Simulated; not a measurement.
# Na3PS4: a relaxation, part 2 of 2

Aim: relax the cell and atoms of Na3PS4.

DFT PBE, scalar-relativistic, plane waves, PAW. The steps go on from the part before.

## Step 4: Changed: ecutrho_ratio 4, xc rpbe, preconditioner kerker_dos

Input file input.yaml:

```yaml
crystal:
  lattice:
    - [-3.5252801694, 3.5252801694, 3.5252801694]
    - [3.5252801694, -3.5252801694, 3.5252801694]
    - [3.5252801694, 3.5252801694, -3.5252801694]
  atoms:
    - { symbol: Na, position: [0.0, 0.5, 0.5] }
    - { symbol: Na, position: [0.5, 0.5, 0.0] }
    - { symbol: Na, position: [0.5, 0.0, 0.5] }
    - { symbol: P, position: [0.0, 0.0, 0.0] }
    - { symbol: S, position: [0.3398233424, 0.0, 0.0] }
    - { symbol: S, position: [0.6601766576, 0.6601766576, 0.6601766576] }
    - { symbol: S, position: [0.0, 0.0, 0.3398233424] }
    - { symbol: S, position: [0.0, 0.3398233424, 0.0] }
basis:
  ecutwfc: 420
  ecutrho_ratio: 4
kpoints:
  mp_grid: { grid: [6, 6, 6] }
hamiltonian:
  xc: rpbe
scf:
  occupations: { method: gaussian, width: 0.02 }
  mixing: { preconditioner: kerker_dos }
output:
  forces: true
  eigenvalues: true
  stress: true
```

The run is started by

```console
$ dft run input.yaml --threads 4 --pin off --max-ram 9216MiB --backend cpu --events-out ev --progress --plain --runs-dir out
```

Output, shortened:

```text
Warning: RAYON_NUM_THREADS=4 ignored (pool sized by the plan → 4); use --threads N
[...]
Pseudopotentials: kind: paw
Pseudopotential: Na, paw, valence charge 9, recommended cutoff 420 eV (normal), Na.paw
Pseudopotential: P, paw, valence charge 5, recommended cutoff 420 eV (normal), P.paw
Pseudopotential: S, paw, valence charge 6, recommended cutoff 420 eV (normal), S.paw
Functional definition: RPBE
[...]
Crystal: 8 atoms, lattice volume = 175.243 Å³
Basis set: ecut = 420 eV, 3463 PW (Γ), exchange–correlation on 90×90×90 points (8 copies of the dense FFT grid, shifted against one another)
Bands: 36, of which v1, the nominal top of the filled ones, is band 28 counted from 1 (27 counted from 0)
Symmetry: 24 space group operations
Space group: I-43m (ITA 217), of the structure as read, at distance tolerance 5.6e-5 Å
k-points: 16 of 216 (time reversal used)
[...]
SCF iter   7: F=-8855.442938 eV  HF=-8855.442938 eV  |F-HF|=3.33e-9  |Δ(HF+E_count)|=   2.73e-8  Δρ=1.69e-6  dr2=5.21e-9  ethr=1.79e-10  ⟨swp⟩=4.9  Hψ=1847  notcnv=0
[...]
SCF converged after 7 iterations
Free energy (F): -8855.442938 eV
[...]
E sigma→0 (E₀):  -8855.442938 eV
Fermi energy:    5.016974 eV
[...]
--- Forces (eV/Å), atoms counted from 1 ---
  atom   1  Na     0.00000000    -0.00000000     0.00000000
  atom   2  Na    -0.00000000     0.00000000    -0.00000000
  atom   3  Na    -0.00000000    -0.00000000    -0.00000000
  atom   4  P      0.00000000     0.00000000     0.00000000
  atom   5  S     -0.03382448     0.03382448     0.03382448
  atom   6  S     -0.03382448    -0.03382448    -0.03382448
  atom   7  S      0.03382448     0.03382448    -0.03382448
  atom   8  S      0.03382448    -0.03382448     0.03382448
[...]
--- Stress (GPa, compression-positive) ---
        1.683849       0.000000      -0.000000
        0.000000       1.683849      -0.000000
       -0.000000      -0.000000       1.683849
  P = ⅓ Tr σ = 1.6838 GPa (16.838 kbar)
--- Band table (eV; the first three rows and the last of 16) ---
[...]
```

Run time: 1.9 s. Hardware: 4 threads of AMD EPYC 7R13 (Zen 3), shared host; peak memory 0.54 GiB.

```csv
run,ending,energy change,pressure (GPa),gap (eV),force (eV/Å),cycles,time
step 3,converged,-,0.0,2.26,0.00,-,8.2 s
variant,converged,not comparable,1.7,2.38,0.06,7,1.9 s
```

After a change of functional the difference of the totals has no physical meaning; the pressure goes from 0.0 to 1.7 GPa, the gap on the mesh goes from 2.26 to 2.38 eV and the largest force goes from 0.00 to 0.06 eV/Å. At this fixed cell a higher pressure means that this functional prefers a larger volume than the reference.

## Step 5: Results

What follows sums up all 2 parts. Changes of volume or cell count from the first structure of part 1.

| quantity | value |
| --- | --- |
| relaxed cell (conventional) | a = 7.051 Å, b = 7.051 Å, c = 7.051 Å, α = 90.00°, β = 90.00°, γ = 90.00° |
| space group (0.01 Å) | I-43m (No. 217) |
| volume | 21.91 Å³/atom |
| formation energy (elements from runs with the same settings, not shown) | -0.89 eV/atom |
| gap on the mesh | 2.26 eV |
| step 4, run with ecutrho_ratio 4, xc rpbe, preconditioner kerker_dos (against step 3) | converged; the pressure goes from 0.0 to 1.7 GPa; the gap on the mesh goes from 2.26 to 2.38 eV |

The relaxed volume is 4.6 % larger than at the start.

These are semilocal Kohn-Sham gaps, which aren't the measured quantity. Such gaps usually fall short of the measured ones.
